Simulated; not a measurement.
**C₂H₄BNS: reading failed and doubtful runs**

Aim: try 4 inputs for C₂H₄BNS as typed, read how each ends, and find what has to change.

Program: an electronic-structure code, Gaussian basis. Level of theory: the settings change from run to run. These are calculated values, not measurements.

### Step 1. The relaxed structure

An earlier PBE0-D4 in a triple-zeta def2 set relaxation fixed the geometry.

SMILES `C=C1SB1N`, 9 atoms, charge 0, spin multiplicity 1.

Atoms are counted from 1 here; the program's logs count them from 0.

Bond lengths: C1–C2 1.322 Å, C1–H6 1.084 Å, C1–H7 1.085 Å, C2–S3 1.803 Å, C2–B4 1.490 Å, S3–B4 1.794 Å, B4–N5 1.379 Å, N5–H8 1.005 Å, N5–H9 1.005 Å. Angles: C2–C1–H6 122.7°, C2–C1–H7 119.6°, H6–C1–H7 117.6°, C1–C2–S3 135.7°, C1–C2–B4 159.1°, S3–C2–B4 65.2°, C2–S3–B4 48.9°, C2–B4–S3 65.9°, C2–B4–N5 150.7°, S3–B4–N5 143.5°, B4–N5–H8 123.0°, B4–N5–H9 122.5°, H8–N5–H9 114.6°.

### Step 2. Attempt 1

The input, in.yaml:

```yaml
crystal:
  periodic: [false, false, false]
  atoms:
    - {symbol: C, position_ang: [0.831157, 0.931157, -1.519374]}
    - {symbol: C, position_ang: [0.556136, 0.117931, -0.473242]}
    - {symbol: S, position_ang: [1.415300, -1.509067, 0.037861]}
    - {symbol: B, position_ang: [-0.124744, -0.509588, 0.512820]}
    - {symbol: N, position_ang: [-1.074164, -0.613004, 1.490477]}
    - {symbol: H, position_ang: [1.496920, 0.867637, -2.103853]}
    - {symbol: H, position_ang: [0.149139, 1.744194, -1.644512]}
    - {symbol: H, position_ang: [-1.359494, -1.384163, 2.028207]}
    - {symbol: H, position_ang: [-1.944534, 0.033202, 1.467431]}
basis:
  gaussian: {orbitals: ANO-RCC-VTZP}
total_charge: -1
magnetization: {spin_polarized: true, initial_magnetization: 1}
hamiltonian: {xc: {name: HF}}
correlation: {method: ccsd}
```

Command:

```
$ dft run in.yaml --threads 2 --pin off --events-out ev --progress --plain --max-ram 4352MiB
```

Standard output:

```text
Functional definition: HF
  name "HF"
  cite "Fock, Z. Phys. 61, 126 (1930) doi:10.1007/BF01340294"
  parent pbe
  exchange = exact_x
  correlation = 0
1250 factors; integrals over basis functions are off by at most 1.2e-3 eV
mean field evaluation 1: about -15122.5872 eV, gradient 2.3e1 eV
mean field evaluation 2: about -15122.7197 eV, gradient 2.3e1 eV
mean field evaluation 4: about -15125.8957 eV, gradient 3.0e0 eV
mean field evaluation 8: about -15126.0397 eV, gradient 5.4e-1 eV
mean field evaluation 16: about -15126.0585 eV, gradient 2.6e-6 eV
mean field evaluation 32: about -15125.1381 eV, gradient 5.2e0 eV
mean field evaluation 64: about -15125.8771 eV, gradient 2.4e0 eV
mean field evaluation 96: about -15126.0628 eV, gradient 2.9e-6 eV
mean field evaluation 128: about -15125.8910 eV, gradient 9.6e-1 eV
mean field evaluation 160: about -15121.3143 eV, gradient 1.1e1 eV
mean field evaluation 192: about -15121.7112 eV, gradient 3.6e0 eV
mean field evaluation 224: about -15125.4236 eV, gradient 8.1e-2 eV
mean field evaluation 256: about -15125.3688 eV, gradient 5.2e-1 eV
mean field evaluation 288: about -15125.0961 eV, gradient 3.0e-1 eV
mean field evaluation 320: about -15125.1039 eV, gradient 2.1e-1 eV
mean field evaluation 352: about -15124.3799 eV, gradient 4.2e0 eV
mean field evaluation 384: about -15123.7092 eV, gradient 2.4e0 eV
mean field evaluation 416: about -15123.7313 eV, gradient 9.0e0 eV
mean field evaluation 448: about -15122.2579 eV, gradient 2.0e-3 eV
mean field evaluation 480: about -15121.0647 eV, gradient 1.1e1 eV
mean field evaluation 512: about -15125.3603 eV, gradient 3.2e-1 eV
mean field evaluation 544: about -15125.3545 eV, gradient 3.6e-3 eV
mean field evaluation 576: about -15124.7577 eV, gradient 3.8e0 eV
mean field evaluation 608: about -15125.2760 eV, gradient 2.8e-1 eV
mean field evaluation 640: about -15125.8301 eV, gradient 1.8e-4 eV
mean field -15126.06557823 eV, -555.8726571844 hartree, gradient 7.3e-6 eV, S^2 1.026187; 21 other end points of the search recorded, 0 dependent functions left out
determinant -15126.06557823 eV, -555.8726571844 hartree, with singles and doubles -15149.10300601 eV, -556.7192670401 hartree
determinant -15126.06277168 eV, -555.8725540458 hartree, with singles and doubles -15149.10773283 eV, -556.7194407475 hartree
determinant -15126.05847588 eV, -555.8723961778 hartree, with singles and doubles -15149.33488657 eV, -556.7277884936 hartree
determinant -15125.83008946 eV, -555.8640031316 hartree, with singles and doubles -15149.23504360 eV, -556.7241193321 hartree
determinant -15125.42481510 eV, -555.8491095738 hartree, with singles and doubles -15148.29192477 eV, -556.6894603541 hartree
determinant -15125.35454936 eV, -555.8465273554 hartree, with singles and doubles -15148.46783396 eV, -556.6959248978 hartree
determinant -15123.94831264 eV, -555.7948491091 hartree, with singles and doubles -15146.40477511 eV, -556.6201088836 hartree
Error: with the amplitudes of the determinants from which it chooses its reference, the run needs 5.15 GiB of memory, and 4.25 GiB are given
refused for memory
```

Run time: 4.4 min. Hardware: 2 threads of Arm Neoverse V1, shared host; peak memory 1.5 GiB.

**Diagnosis.** The run stopped with a refusal. The line that matters: «with the amplitudes of the determinants from which it chooses its reference, the run needs 5.15 GiB of memory, and 4.25 GiB are given» The job doesn't fit into the memory allowed. It asks for 5.15 GiB, and 4.25 GiB are there. The input also asks for charge -1 and multiplicity 2, not those of the species named; set them back first. Its coordinates are also moved off the relaxed structure.

### Step 3. Attempt 2

The input, in.yaml:

```yaml
crystal:
  periodic: [false, false, false]
  atoms:
    - {symbol: C, position_ang: [0.706125, 0.826785, -1.450219]}
    - {symbol: C, position_ang: [0.741985, -0.017474, -0.571692]}
    - {symbol: S, position_ang: [1.249107, -1.531618, 0.071332]}
    - {symbol: B, position_ang: [-0.226854, -0.777726, 0.575907]}
    - {symbol: N, position_ang: [-1.378771, -0.545016, 1.485837]}
    - {symbol: H, position_ang: [1.617909, 0.890098, -2.043480]}
    - {symbol: H, position_ang: [0.426100, 1.659149, -1.541662]}
    - {symbol: H, position_ang: [-1.219710, -1.291029, 2.239572]}
    - {symbol: H, position_ang: [-2.191087, -0.115654, 1.615522]}
basis:
  gaussian: {orbitals: def2-mTZVP}
hamiltonian: {xc: {name: B2PLYP}, dispersion: rvv10}
output: {forces: true}
```

Launched as before.

Standard output:

```text
Error: invalid value for `hamiltonian.dispersion`: this functional's text states its nonlocal part
```

Wall time 0.05 s (2 threads of Arm Neoverse V1, shared host).

**Diagnosis.** Refused before any calculation. The dispersion term doesn't go with the functional. Its coordinates are also moved off the relaxed structure. Cure: leave the dispersion key out, or pick one that has parameters for this functional.

### Step 4. Attempt 3

The input, in.yaml:

```yaml
crystal:
  periodic: [false, false, false]
  atoms:
    - {symbol: C, position_ang: [0.859612, 0.952388, -1.495366]}
    - {symbol: C, position_ang: [0.578052, 0.082252, -0.540309]}
    - {symbol: S, position_ang: [1.334314, -1.426379, 0.095762]}
    - {symbol: B, position_ang: [-0.153757, -0.555605, 0.590357]}
    - {symbol: N, position_ang: [-1.209538, -0.581023, 1.476716]}
    - {symbol: H, position_ang: [1.730986, 0.860970, -2.133358]}
    - {symbol: H, position_ang: [0.201659, 1.798787, -1.660722]}
    - {symbol: H, position_ang: [-1.325124, -1.299569, 2.169546]}
    - {symbol: H, position_ang: [-1.927705, 0.121777, 1.480277]}
basis:
  gaussian: {orbitals: 6-31G}
hamiltonian: {xc: {name: HF}}
correlation: {method: mp2, frozen_orbitals: {C: 0}}
output: {forces: true}
```

Same command.

Standard output:

```text
Functional definition: HF
  name "HF"
  cite "Fock, Z. Phys. 61, 126 (1930) doi:10.1007/BF01340294"
  parent pbe
  exchange = exact_x
  correlation = 0
Error: "frozen_orbitals" has no count for S
```

Run time: 0.05 s. Hardware: 2 threads of Arm Neoverse V1, shared host.

What is wrong: The program refused the input. Frozen orbitals are typed for one element alone, and the program wants a count for each. Fix: leave frozen_orbitals out, or give every element a count that its core really has.

### Step 5. Attempt 4

The input, in.yaml:

```yaml
crystal:
  periodic: [false, false, false]
  atoms:
    - {symbol: C, position_ang: [0.975336, 1.000758, -1.529785]}
    - {symbol: C, position_ang: [0.784439, 0.003289, -0.534504]}
    - {symbol: S, position_ang: [1.420793, -1.374899, 0.110824]}
    - {symbol: B, position_ang: [-0.220301, -0.490823, 0.692217]}
    - {symbol: N, position_ang: [-1.189557, -0.589721, 1.587465]}
    - {symbol: H, position_ang: [1.707982, 0.942955, -2.383643]}
    - {symbol: H, position_ang: [0.164197, 1.694921, -1.700240]}
    - {symbol: H, position_ang: [-1.867596, 0.154197, 1.412739]}
    - {symbol: H, position_ang: [-1.917596, 0.104197, 1.412739]}
basis:
  gaussian: {orbitals: ANO-RCC-VTZP}
hamiltonian: {xc: {name: PBE0-DH}}
output: {forces: true}
```

The command is unchanged.

Standard output (excerpt; [...] marks lines left out):

```text
Functional definition: PBE0-DH
  name "PBE0-DH"
  cite "Brémond & Adamo, J. Chem. Phys. 135, 024106 (2011) doi:10.1063/1.3604569"
  cite "Perdew, Burke & Ernzerhof, Phys. Rev. Lett. 77, 3865 (1996) doi:10.1103/PhysRevLett.77.3865"
[...]
1246 factors; integrals over basis functions are off by at most 1.2e-3 eV
[...]
mean field -14994.47228790 eV, -551.0366929620 hartree, gradient 5.2e-6 eV, S^2 0.000000; 0 other end points of the search recorded, 0 dependent functions left out
9 core orbitals not correlated: weight in the atoms' cores, before any rotation towards them, 1.000 or more for the frozen orbitals, at most 0.000 for the correlated occupied ones
reference -14994.47232093 eV, -551.0366941759 hartree; 13, 13 occupied and 188, 188 virtual orbitals, 1246 factors
second order -27.10407274 eV of doubles, -0.00000000 eV of singles
[...]
Total energy: -14997.86033002 eV, -551.1612012135 hartree
Relativity: scalar
Atom 0 at     0.975336     1.000758    -1.529785 Å, force    -0.294079    -3.157520     1.268491 eV/Å
Atom 1 at     0.784439     0.003289    -0.534504 Å, force    -2.681581     4.649642    -1.907396 eV/Å
Atom 2 at     1.420793    -1.374899     0.110824 Å, force    -0.586063    -1.495465     1.929333 eV/Å
Atom 3 at    -0.220301    -0.490823     0.692217 Å, force     5.315347     0.794343    -4.946662 eV/Å
Atom 4 at    -1.189557    -0.589721     1.587465 Å, force     0.990137    -4.047170     3.067784 eV/Å
Atom 5 at     1.707982     0.942955    -2.383643 Å, force    -0.545610    -0.128660     1.487400 eV/Å
Atom 6 at     0.164197     1.694921    -1.700240 Å, force     0.113250     0.094782     0.336792 eV/Å
Atom 7 at    -1.867596     0.154197     1.412739 Å, force  2014.362241  2017.908892     0.479986 eV/Å
Atom 8 at    -1.917596     0.104197     1.412739 Å, force -2016.673642 -2014.618844    -1.715728 eV/Å
Dipole moment:    -0.519573     0.281216     0.038790 e Å
```

Run time: 43 s. Hardware: 2 threads of Arm Neoverse V1, shared host; peak memory 0.76 GiB.

What is wrong: The run converged, but a converged run isn't a right one. One atom was put on top of another. The shortest distance is 0.07 Å (H8–H9), against 1.00 Å in the relaxed molecule. Its coordinates are also moved off the relaxed structure. Its energy is no property of the relaxed molecule. Cure: restore the atom's position.

### Step 6. Summary

| attempt | level | ended | cause | time |
| --- | --- | --- | --- | --- |
| 1 | CCSD/ANO-RCC-VTZP | refused | the job doesn't fit into the memory allowed | 4.4 min |
| 2 | B2PLYP/def2-mTZVP | refused | the dispersion term doesn't go with the functional | 0.05 s |
| 3 | MP2/6-31G | refused | frozen orbitals are typed for one element alone, and the program wants a count for each | 0.05 s |
| 4 | PBE0-DH/ANO-RCC-VTZP | converged | one atom was put on top of another | 43 s |

3 refused, 1 converged. The dangerous case is the input that converges on a wrong geometry, charge, spin, basis or grid: often only a look at the input shows it.
